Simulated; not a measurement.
# BN: a trial structure relaxed, part 2 of 3

Where does BN go from the start given, structure listed in a database for this formula (Fmm2, No. 42)?

DFT PBE, scalar-relativistic, plane waves, PAW. The steps go on from the part before.

### Step 3. Full relaxation

File input.yaml:

```yaml
crystal:
  lattice:
    - [0.0, 3.49531583, 2.16609124]
    - [1.2516321, 0.0, 2.16609124]
    - [1.2516321, 3.49531583, 0.0]
  atoms:
    - { symbol: B, position: [4.865e-05, 4.865e-05, 0.99995135] }
    - { symbol: "N", position: [0.66665134, 0.66665134, 0.33334866] }
basis:
  ecutwfc: 420
kpoints:
  mp_grid: { grid: [12, 12, 12] }
hamiltonian:
  xc: pbe
scf:
  occupations: { method: gaussian, width: 0.02 }
output:
  forces: true
  stress: true
  eigenvalues: true
relax:
  adjacent_minimum: "off"
  f_tol: 0.01
  max_steps: 80
  cell: { stress_tol: 0.05 }
```

On the command line:

```sh
$ dft run input.yaml --threads 1 --pin off --max-ram 2560MiB --backend cpu --events-out ev --progress --plain --runs-dir out
```

Output:

```text
Warning: RAYON_NUM_THREADS=1 ignored (pool sized by the plan → 1); use --threads N
Engine: dft, aarch64-unknown-linux-gnu
Pseudopotentials: kind: paw
Pseudopotential: B, paw, valence charge 3, recommended cutoff 420 eV (normal), B.paw
Pseudopotential: N, paw, valence charge 5, recommended cutoff 420 eV (normal), N.paw
Functional definition: PBE
  parameter kappa = 0.804
  parameter beta = 0.06672455060314922
  exchange = pbe_x(kappa = kappa, mu = beta*pi^2/3)
  correlation = pbe_c(beta = beta)
Crystal: 2 atoms, lattice volume = 18.953 Å³
Basis set: ecut = 420 eV, 365 PW (Γ), exchange–correlation on 60×36×50 points (8 copies of the dense FFT grid, shifted against one another)
Bands: 8, of which v1, the nominal top of the filled ones, is band 4 counted from 1 (3 counted from 0)
Symmetry: 4 space group operations
Space group: Fmm2 (ITA 42), of the structure as read, at distance tolerance 2.7e-5 Å
k-points: 280 of 1728 (time reversal used)
Non-local potential: B, projectors of the file, l = 0: 2, l = 1: 2, l = 2: 1
Non-local potential: N, projectors of the file, l = 0: 2, l = 1: 2, l = 2: 1
PAW form: soft (Blöchl's): semilocal exchange-correlation on the pseudo side does not see the compensation charge
PAW one-centre angular grid: B, 110 points (default); XC on 64 Gauss nodes
PAW one-centre angular grid: N, 110 points (default); XC on 64 Gauss nodes
Initial density: superposition of atomic densities (neutral atoms: chi_scale 0, normalization atom), corrected by the library's trained network
Initial wavefunctions: pseudopotential atomic-orbital guess
Functional: x = pbe(κ = 0.804, μ = 0.2195149727645171), c = pbe(β = 0.06672455060314922)
SCF iter   1: F=—  HF=-542.412878 eV  |F-HF|=—  |Δ(HF+E_count)|=         —  Δρ=1.82e-3  dr2=2.57e-4  ethr=1.77e-3  ⟨swp⟩=4.9  Hψ=15272  notcnv=0
preconditioner: auto → none  [insulator: Δε(μ)=3.837 eV  Ē_g=18.468 eV  σ=0.020 eV  W_gap=1.00  n_scr=2 (ndim 8)  ℏωp=24.1 eV  f_vac=0.044  D(μ)=0.00/eV (n_scr^D=0)  ε∞_Penn≈2.7]
SCF iter   2: F=—  HF=-542.413814 eV  |F-HF|=—  |Δ(HF+E_count)|=   9.36e-4  Δρ=9.08e-4  dr2=4.03e-5  ethr=3.21e-6  ⟨swp⟩=2.0  Hψ=6716  notcnv=0
SCF iter   3: F=—  HF=-542.413956 eV  |F-HF|=—  |Δ(HF+E_count)|=   1.42e-4  Δρ=4.91e-4  dr2=7.78e-6  ethr=5.04e-7  ⟨swp⟩=2.3  Hψ=3273  notcnv=0
SCF iter   4: F=—  HF=-542.414025 eV  |F-HF|=—  |Δ(HF+E_count)|=   6.88e-5  Δρ=1.25e-4  dr2=5.50e-7  ethr=9.73e-8  ⟨swp⟩=2.1  Hψ=3303  notcnv=0
iter 5 did not close the SCF: its close was put off for the readings that it lacked (scf_convergence_deferred on its scf_iter line)
SCF iter   5: F=-542.414031 eV  HF=-542.414031 eV  |F-HF|=2.02e-7  |Δ(HF+E_count)|=   6.31e-6  Δρ=2.93e-5  dr2=5.83e-8  ethr=6.87e-9  ⟨swp⟩=2.0  Hψ=3315  notcnv=0
SCF iter   6: F=-542.414031 eV  HF=-542.414031 eV  |F-HF|=4.59e-9  |Δ(HF+E_count)|=   2.16e-7  Δρ=3.25e-6  dr2=4.38e-10  ethr=7.29e-10  ⟨swp⟩=2.3  Hψ=7877  notcnv=0
SCF 1 converged in 6 iterations: F = -542.414031 eV  dr2 = 4.38e-10
relax step   1: F+E_penalty+E_count = -542.41403148 eV  Δ(F+E_penalty+E_count) = +0.000e0 eV  max|allowed force component| = 9.631e-3 eV/Å  Δτ_max = 0.0000 Å  P = +3.234 GPa  Ω = 18.953 Å³  (6 SCF iters, dr2 threshold 1.00e-7 eV, accepted)
Crystal: 2 atoms, lattice volume = 19.598 Å³
Basis set: ecut = 420 eV, 387 PW (Γ), exchange–correlation on 60×36×50 points (8 copies of the dense FFT grid, shifted against one another)
Initial density: handed on by an earlier stage of this run
Initial wavefunctions: those handed on with the density
iter 1 solved again at ethr=8.21e-5 eV; its pass at ethr=3.10e-3 eV (dr2=6.57e-3 eV) is discarded
SCF iter   1: F=—  HF=-542.418964 eV  |F-HF|=—  |Δ(HF+E_count)|=         —  Δρ=4.56e-3  dr2=6.24e-3  ethr=8.21e-5  ⟨swp⟩=1.1  Hψ=20683  notcnv=0
preconditioner: auto → none  [insulator: Δε(μ)=3.916 eV  Ē_g=18.286 eV  σ=0.020 eV  W_gap=1.00  n_scr=2 (ndim 8)  ℏωp=23.7 eV  f_vac=0.107  D(μ)=0.00/eV (n_scr^D=0)  ε∞_Penn≈2.7]
SCF iter   2: F=—  HF=-542.417449 eV  |F-HF|=—  |Δ(HF+E_count)|=   1.52e-3  Δρ=2.28e-3  dr2=7.41e-4  ethr=7.81e-5  ⟨swp⟩=2.8  Hψ=4367  notcnv=0
SCF iter   3: F=—  HF=-542.417385 eV  |F-HF|=—  |Δ(HF+E_count)|=   6.43e-5  Δρ=7.02e-4  dr2=1.11e-4  ethr=9.27e-6  ⟨swp⟩=2.3  Hψ=4278  notcnv=0
SCF iter   4: F=—  HF=-542.417412 eV  |F-HF|=—  |Δ(HF+E_count)|=   2.70e-5  Δρ=2.04e-4  dr2=3.77e-6  ethr=1.39e-6  ⟨swp⟩=2.9  Hψ=3436  notcnv=0
SCF iter   5: F=-542.417416 eV  HF=-542.417416 eV  |F-HF|=1.56e-9  |Δ(HF+E_count)|=   4.43e-6  Δρ=9.31e-6  dr2=1.22e-8  ethr=2.50e-9  ⟨swp⟩=4.1  Hψ=12758  notcnv=0
SCF 2 converged in 5 iterations: F = -542.417416 eV  dr2 = 1.22e-8
relax step   2: F+E_penalty+E_count = -542.41741625 eV  Δ(F+E_penalty+E_count) = -3.385e-3 eV  max|allowed force component| = 3.477e-3 eV/Å  Δτ_max = 0.0000 Å  P = +1.134 GPa  Ω = 19.598 Å³  energy of the carried Pulay correction = -2.486e-3 eV  (5 SCF iters, dr2 threshold 2.00e-7 eV, accepted)
Crystal: 2 atoms, lattice volume = 20.096 Å³
iter 1 solved again at ethr=4.31e-5 eV; its pass at ethr=3.10e-3 eV (dr2=3.45e-3 eV) is discarded
SCF iter   1: F=—  HF=-542.417612 eV  |F-HF|=—  |Δ(HF+E_count)|=         —  Δρ=3.23e-3  dr2=3.30e-3  ethr=4.31e-5  ⟨swp⟩=1.4  Hψ=20593  notcnv=0
preconditioner: auto → none  [insulator: Δε(μ)=3.996 eV  Ē_g=18.196 eV  σ=0.020 eV  W_gap=1.00  n_scr=2 (ndim 8)  ℏωp=23.4 eV  f_vac=0.131  D(μ)=0.00/eV (n_scr^D=0)  ε∞_Penn≈2.7]
SCF iter   2: F=—  HF=-542.416845 eV  |F-HF|=—  |Δ(HF+E_count)|=   7.67e-4  Δρ=1.65e-3  dr2=4.03e-4  ethr=4.13e-5  ⟨swp⟩=2.8  Hψ=4363  notcnv=0
SCF iter   3: F=—  HF=-542.416820 eV  |F-HF|=—  |Δ(HF+E_count)|=   2.50e-5  Δρ=5.21e-4  dr2=6.20e-5  ethr=5.04e-6  ⟨swp⟩=2.2  Hψ=3849  notcnv=0
SCF iter   4: F=—  HF=-542.416838 eV  |F-HF|=—  |Δ(HF+E_count)|=   1.82e-5  Δρ=1.51e-4  dr2=2.15e-6  ethr=7.75e-7  ⟨swp⟩=3.0  Hψ=3439  notcnv=0
SCF iter   5: F=-542.416841 eV  HF=-542.416841 eV  |F-HF|=7.77e-10  |Δ(HF+E_count)|=   2.51e-6  Δρ=7.98e-6  dr2=9.04e-9  ethr=2.50e-9  ⟨swp⟩=6.8  Hψ=12186  notcnv=0
SCF 3 converged in 5 iterations: F = -542.416841 eV  dr2 = 9.04e-9
relax step   3: F+E_penalty+E_count = -542.41684076 eV  Δ(F+E_penalty+E_count) = +5.755e-4 eV  max|allowed force component| = 9.048e-4 eV/Å  Δτ_max = 0.0000 Å  P = -0.086 GPa  Ω = 20.096 Å³  energy of the carried Pulay correction = -4.372e-3 eV  (5 SCF iters, dr2 threshold 2.00e-7 eV, accepted)
[... from here on, the SCF cycles and remarks between the steps are left out ...]
relax step   4: F+E_penalty+E_count = -542.41682789 eV  Δ(F+E_penalty+E_count) = +1.288e-5 eV  max|allowed force component| = 5.689e-4 eV/Å  Δτ_max = 0.0000 Å  P = -0.021 GPa  Ω = 20.099 Å³  energy of the carried Pulay correction = -4.388e-3 eV  (2 SCF iters, dr2 threshold 5.58e-8 eV, accepted)
relax step   5: F+E_penalty+E_count = -542.42384910 eV  Δ(F+E_penalty+E_count) = -7.021e-3 eV  max|allowed force component| = 4.945e-4 eV/Å  Δτ_max = 0.0000 Å  P = +0.453 GPa  Ω = 20.099 Å³  stress off target by 8.89e-1 GPa  SCF on the basis re-selected at this cell (its energy is not comparable with the rows above)  (6 SCF iters)
relax step   6: F+E_penalty+E_count = -542.42383060 eV  Δ(F+E_penalty+E_count) = +1.850e-5 eV  max|allowed force component| = 7.490e-4 eV/Å  Δτ_max = 0.0001 Å  P = +0.117 GPa  Ω = 20.611 Å³  energy of the carried Pulay correction = -2.056e-3 eV  (5 SCF iters, dr2 threshold 2.00e-7 eV, accepted)
relax step   7: F+E_penalty+E_count = -542.42239873 eV  Δ(F+E_penalty+E_count) = +1.432e-3 eV  max|allowed force component| = 1.418e-3 eV/Å  Δτ_max = 0.0000 Å  P = -0.013 GPa  Ω = 21.040 Å³  energy of the carried Pulay correction = -4.019e-3 eV  (5 SCF iters, dr2 threshold 2.00e-7 eV, accepted)
relax step   8: F+E_penalty+E_count = -542.42761465 eV  Δ(F+E_penalty+E_count) = -5.216e-3 eV  max|allowed force component| = 1.518e-3 eV/Å  Δτ_max = 0.0000 Å  P = +0.131 GPa  Ω = 21.040 Å³  stress off target by 4.46e-1 GPa  SCF on the basis re-selected at this cell (its energy is not comparable with the rows above)  (6 SCF iters)
relax step   9: F+E_penalty+E_count = -542.42677731 eV  Δ(F+E_penalty+E_count) = +8.373e-4 eV  max|allowed force component| = 1.317e-3 eV/Å  Δτ_max = 0.0000 Å  P = +0.062 GPa  Ω = 21.481 Å³  energy of the carried Pulay correction = -1.672e-3 eV  (5 SCF iters, dr2 threshold 2.00e-7 eV, accepted)
relax step  10: F+E_penalty+E_count = -542.42589248 eV  Δ(F+E_penalty+E_count) = +8.848e-4 eV  max|allowed force component| = 5.293e-4 eV/Å  Δτ_max = 0.0000 Å  P = -0.005 GPa  Ω = 21.718 Å³  energy of the carried Pulay correction = -2.664e-3 eV  (5 SCF iters, dr2 threshold 6.00e-8 eV, accepted)
relax step  11: F+E_penalty+E_count = -542.42909146 eV  Δ(F+E_penalty+E_count) = -3.199e-3 eV  max|allowed force component| = 4.596e-4 eV/Å  Δτ_max = 0.0000 Å  P = +0.060 GPa  Ω = 21.718 Å³  stress off target by 2.51e-1 GPa  SCF on the basis re-selected at this cell (its energy is not comparable with the rows above)  (5 SCF iters)
relax step  12: F+E_penalty+E_count = -542.42816958 eV  Δ(F+E_penalty+E_count) = +9.219e-4 eV  max|allowed force component| = 1.469e-4 eV/Å  Δτ_max = 0.0000 Å  P = +0.019 GPa  Ω = 22.072 Å³  energy of the carried Pulay correction = -1.273e-3 eV  (5 SCF iters, dr2 threshold 1.57e-7 eV, accepted)
relax step  13: F+E_penalty+E_count = -542.42773076 eV  Δ(F+E_penalty+E_count) = +4.388e-4 eV  max|allowed force component| = 2.024e-4 eV/Å  Δτ_max = 0.0000 Å  P = +0.000 GPa  Ω = 22.192 Å³  energy of the carried Pulay correction = -1.735e-3 eV  (5 SCF iters, dr2 threshold 1.00e-8 eV, accepted)
relax step  14: F+E_penalty+E_count = -542.42968261 eV  Δ(F+E_penalty+E_count) = -1.952e-3 eV  max|allowed force component| = 1.797e-4 eV/Å  Δτ_max = 0.0000 Å  P = +0.038 GPa  Ω = 22.192 Å³  stress off target by 1.57e-1 GPa  SCF on the basis re-selected at this cell (its energy is not comparable with the rows above)  (5 SCF iters)
relax step  15: F+E_penalty+E_count = -542.42887734 eV  Δ(F+E_penalty+E_count) = +8.053e-4 eV  max|allowed force component| = 1.594e-4 eV/Å  Δτ_max = 0.0000 Å  P = +0.008 GPa  Ω = 22.470 Å³  energy of the carried Pulay correction = -9.691e-4 eV  (5 SCF iters, dr2 threshold 6.14e-8 eV, accepted)
relax step  16: F+E_penalty+E_count = -542.42864390 eV  Δ(F+E_penalty+E_count) = +2.334e-4 eV  max|allowed force component| = 9.554e-5 eV/Å  Δτ_max = 0.0000 Å  P = -0.000 GPa  Ω = 22.535 Å³  energy of the carried Pulay correction = -1.208e-3 eV  (6 SCF iters, accepted)
relax step  17: F+E_penalty+E_count = -542.42996151 eV  Δ(F+E_penalty+E_count) = -1.318e-3 eV  max|allowed force component| = 1.333e-4 eV/Å  Δτ_max = 0.0000 Å  P = +0.025 GPa  Ω = 22.535 Å³  stress off target by 1.05e-1 GPa  SCF on the basis re-selected at this cell (its energy is not comparable with the rows above)  (5 SCF iters)
relax step  18: F+E_penalty+E_count = -542.42929325 eV  Δ(F+E_penalty+E_count) = +6.683e-4 eV  max|allowed force component| = 7.200e-5 eV/Å  Δτ_max = 0.0000 Å  P = +0.004 GPa  Ω = 22.755 Å³  energy of the carried Pulay correction = -7.520e-4 eV  (5 SCF iters, dr2 threshold 2.78e-8 eV, accepted)
relax step  19: F+E_penalty+E_count = -542.42916820 eV  Δ(F+E_penalty+E_count) = +1.250e-4 eV  max|allowed force component| = 6.612e-5 eV/Å  Δτ_max = 0.0000 Å  P = -0.000 GPa  Ω = 22.791 Å³  energy of the carried Pulay correction = -8.787e-4 eV  (6 SCF iters, accepted)
relax step  20: F+E_penalty+E_count = -542.43010228 eV  Δ(F+E_penalty+E_count) = -9.341e-4 eV  max|allowed force component| = 4.498e-5 eV/Å  Δτ_max = 0.0000 Å  P = +0.017 GPa  Ω = 22.791 Å³  stress off target by 7.38e-2 GPa  SCF on the basis re-selected at this cell (its energy is not comparable with the rows above)  (5 SCF iters)
relax step  21: F+E_penalty+E_count = -542.42956357 eV  Δ(F+E_penalty+E_count) = +5.387e-4 eV  max|allowed force component| = 2.390e-5 eV/Å  Δτ_max = 0.0000 Å  P = +0.002 GPa  Ω = 22.965 Å³  energy of the carried Pulay correction = -5.832e-4 eV  (5 SCF iters, dr2 threshold 1.36e-8 eV, accepted)
relax step  22: F+E_penalty+E_count = -542.43016643 eV  Δ(F+E_penalty+E_count) = -6.029e-4 eV  max|allowed force component| = 3.909e-5 eV/Å  Δτ_max = 0.0000 Å  P = +0.013 GPa  Ω = 22.965 Å³  stress off target by 5.50e-2 GPa  SCF on the basis re-selected at this cell (its energy is not comparable with the rows above)  (5 SCF iters)
relax step  23: F+E_penalty+E_count = -542.42971383 eV  Δ(F+E_penalty+E_count) = +4.526e-4 eV  max|allowed force component| = 2.466e-5 eV/Å  Δτ_max = 0.0000 Å  P = +0.001 GPa  Ω = 23.109 Å³  energy of the carried Pulay correction = -4.787e-4 eV  (5 SCF iters, dr2 threshold 7.56e-9 eV, accepted)
iter 1 solved again at ethr=7.40e-8 eV; its pass at ethr=3.10e-3 eV (dr2=5.92e-6 eV) is discarded
SCF iter   1: F=—  HF=-542.430226 eV  |F-HF|=—  |Δ(HF+E_count)|=         —  Δρ=4.55e-5  dr2=6.50e-8  ethr=7.40e-8  ⟨swp⟩=3.0  Hψ=22787  notcnv=0
preconditioner: auto → none  [insulator: Δε(μ)=4.336 eV  Ē_g=17.858 eV  σ=0.020 eV  W_gap=1.00  n_scr=2 (ndim 8)  ℏωp=21.8 eV  f_vac=0.239  D(μ)=0.00/eV (n_scr^D=0)  ε∞_Penn≈2.5]
SCF iter   2: F=—  HF=-542.430223 eV  |F-HF|=—  |Δ(HF+E_count)|=   2.65e-6  Δρ=2.22e-5  dr2=1.52e-8  ethr=8.12e-10  ⟨swp⟩=2.0  Hψ=3312  notcnv=0
SCF iter   3: F=—  HF=-542.430223 eV  |F-HF|=—  |Δ(HF+E_count)|=   7.77e-8  Δρ=7.57e-6  dr2=4.00e-9  ethr=1.90e-10  ⟨swp⟩=2.2  Hψ=3196  notcnv=0
SCF iter   4: F=—  HF=-542.430223 eV  |F-HF|=—  |Δ(HF+E_count)|=   6.79e-9  Δρ=8.51e-7  dr2=4.66e-11  ethr=4.99e-11  ⟨swp⟩=2.0  Hψ=3319  notcnv=0
SCF iter   5: F=-542.430223 eV  HF=-542.430223 eV  |F-HF|=4.55e-13  |Δ(HF+E_count)|=  1.09e-10  Δρ=7.53e-8  dr2=1.17e-12  ethr=1.00e-12  ⟨swp⟩=5.7  Hψ=8223  notcnv=0
SCF 24 converged in 5 iterations: F = -542.430223 eV  dr2 = 1.17e-12
relax step  24: F+E_penalty+E_count = -542.43022343 eV  Δ(F+E_penalty+E_count) = -5.096e-4 eV  max|allowed force component| = 8.386e-7 eV/Å  Δτ_max = 0.0000 Å  P = +0.010 GPa  Ω = 23.109 Å³  stress off target by 4.15e-2 GPa  SCF on the basis re-selected at this cell (its energy is not comparable with the rows above)  (5 SCF iters)
basis re-selected at this cell: Δ(F+E_penalty+E_count) = -5.096e-4 eV, ΔP = +0.009 GPa vs the last step (what re-selecting the basis moved, of the pressure what is left beyond the Pulay correction that the steps carried, after the strain that the cell walked since its last selection, with what the two solves' SCF thresholds leave and, on support functions, any second-order correction that the steps lacked; it is no measure of the basis error at this ecutwfc). This SCF's stress stands 4.15e-2 GPa from its target on what of the cell is left free (relax.cell.stress_tol is 5.00e-2 GPa) and its largest allowed force component is 8.39e-7 eV/Å (relax.f_tol is 1.00e-2 eV/Å): within both
SCF converged after 5 iterations
Free energy (F): -542.430223 eV
Harris-Foulkes:  -542.430223 eV  (|F-HF|=4.55e-13)
Internal energy: -542.430223 eV  (E = F + TS)
E sigma→0 (E₀):  -542.430223 eV
Fermi energy:    4.644389 eV
--- Per-component energies (eV) ---
  E_band       = -37.323989
  E_kinetic    = 182.756509
  E_local      = -487.643015  (includes V_loc(G=0)·N_el)
  E_nonlocal   = 57.706592
  E_hartree    = 173.369938
  E_xc         = -92.002678
  E_vxc        = -114.110629  (∫ρ·V_xc dr)
  E_paw        = -206.756270  (= ΣΔE_a)
  E_vpaw       = -22.773400  (= ΣTr[D̂ρ^β])
  E_aug_tail   = 0.000100  (compensation charges beyond the density's cutoff)
  E_ewald      = -169.861400
  E_smearing   = -0.000000  (= −TS)
  E_closure    = 0.000000  (closes the sum)
  Σ components = -542.430223   (vs F -542.430223, Δ=0.00e0)
--- Forces (eV/Å), atoms counted from 1 ---
  atom   1  B     -0.00000000     0.00000000     0.00000080
  atom   2  N      0.00000000    -0.00000000    -0.00000088
  max |Σ_I F_I| component: 7.56e-8 eV/Å
--- Stress (GPa, compression-positive) ---
       -0.006021      -0.000000      -0.000000
       -0.000000       0.041468      -0.000000
       -0.000000      -0.000000      -0.006729
  P = ⅓ Tr σ = 0.0096 GPa (0.096 kbar)
--- Band table (eV; the first three rows and the last of 280) ---
  k-point 0: bands = ["-15.1814", "-2.4692", "1.0971", "1.0974", "6.8124", "13.9816", "13.9926", "14.7509"]
  k-point 1: bands = ["-15.0479", "-2.3052", "0.5373", "0.8418", "7.0881", "13.8896", "14.3694", "14.5689"]
  k-point 2: bands = ["-14.6550", "-1.8189", "-0.8675", "0.2184", "7.8487", "13.2773", "13.6742", "16.1563"]
  k-point 279: bands = ["-12.1158", "-6.4223", "-1.6766", "1.6797", "7.6281", "11.8809", "14.4105", "15.3665"]
--- Relaxed structure (16 steps of the walk, 16 accepted, 8 SCFs on fresh bases) ---
  F+E_penalty+E_count = -542.43022343 eV   max|allowed force component| = 8.386e-7 eV/Å   (the final SCF, on the basis selected at the relaxed cell)
  cell:  # Å, volume = 23.1085 Å³
    - [-4.163725622541195e-17, 4.228254654127772, 2.1754498107201616]
    - [1.2561234160827266, -1.456928470493817e-17, 2.1754498107201616]
    - [1.2561234160827266, 4.228254654127772, -5.495036241886019e-19]
  atoms:
    - { symbol: B, position: [2.4367994843010674e-5, 2.4367994843010674e-5, 0.999975632005157] }
    - { symbol: N, position: [0.6666756220051571, 0.6666756220051571, 0.33332437799484294] }
```

It took 2.2 min on 1 thread of Arm Neoverse V2, shared host; peak memory 0.37 GiB.

The steps of the relaxation:

```
step  E - E(step 1) (eV/cell)  largest force component (eV/Å)  pressure (GPa)  volume (Å³)
   1                   0.0000                          0.0096            3.23        18.95
   2                  -0.0034                          0.0035            1.13        19.60
   3                  -0.0028                          0.0009           -0.09        20.10
   4                  -0.0028                          0.0006           -0.02        20.10
   5                  -0.0098                          0.0005            0.45        20.10
   6                  -0.0098                          0.0007            0.12        20.61
   7                  -0.0084                          0.0014           -0.01        21.04
   8                  -0.0136                          0.0015            0.13        21.04
   9                  -0.0127                          0.0013            0.06        21.48
  10                  -0.0119                          0.0005            0.00        21.72
  11                  -0.0151                          0.0005            0.06        21.72
  12                  -0.0141                          0.0001            0.02        22.07
  13                  -0.0137                          0.0002            0.00        22.19
  14                  -0.0157                          0.0002            0.04        22.19
  15                  -0.0148                          0.0002            0.01        22.47
  16                  -0.0146                          0.0001            0.00        22.53
  17                  -0.0159                          0.0001            0.02        22.53
  18                  -0.0153                          0.0001            0.00        22.76
  19                  -0.0151                          0.0001            0.00        22.79
  20                  -0.0161                          0.0000            0.02        22.79
  21                  -0.0155                          0.0000            0.00        22.96
  22                  -0.0161                          0.0000            0.01        22.96
  23                  -0.0157                          0.0000            0.00        23.11
  24                  -0.0162                          0.0000            0.01        23.11
```

Step 1 is the start. Steps 5, 8, 11, 14, 17, 20, 22, 24 each repeat the geometry before them on a plane-wave basis chosen anew, so the energy can jump there without any move. The walk judges its steps with a correction for the finite basis (Pulay term) that this column leaves out, so accepted steps can climb here and lower ones be refused.

Lengths and angles in the start's conventional setting:

|  | before | after | change |
| --- | --- | --- | --- |
| a (Å) | 2.503 | 2.512 | +0.4 % |
| b (Å) | 6.991 | 8.457 | +21.0 % |
| c (Å) | 4.332 | 4.351 | +0.4 % |
| volume (Å³/atom) | 9.48 | 11.55 | +21.9 % |
| shortest distance (Å) | 1.444 | 1.450 | +0.4 % |
| space group (0.01 Å) | Fmm2 | Fmm2 | same |

The end holds layers, chains or molecules that no bond joins, and this functional has no dispersion term, so the space between them comes out too large.

The run keeps the 4 symmetry operations of the start, so it could not have lowered the symmetry.

(Continued in part 3 of 3.)
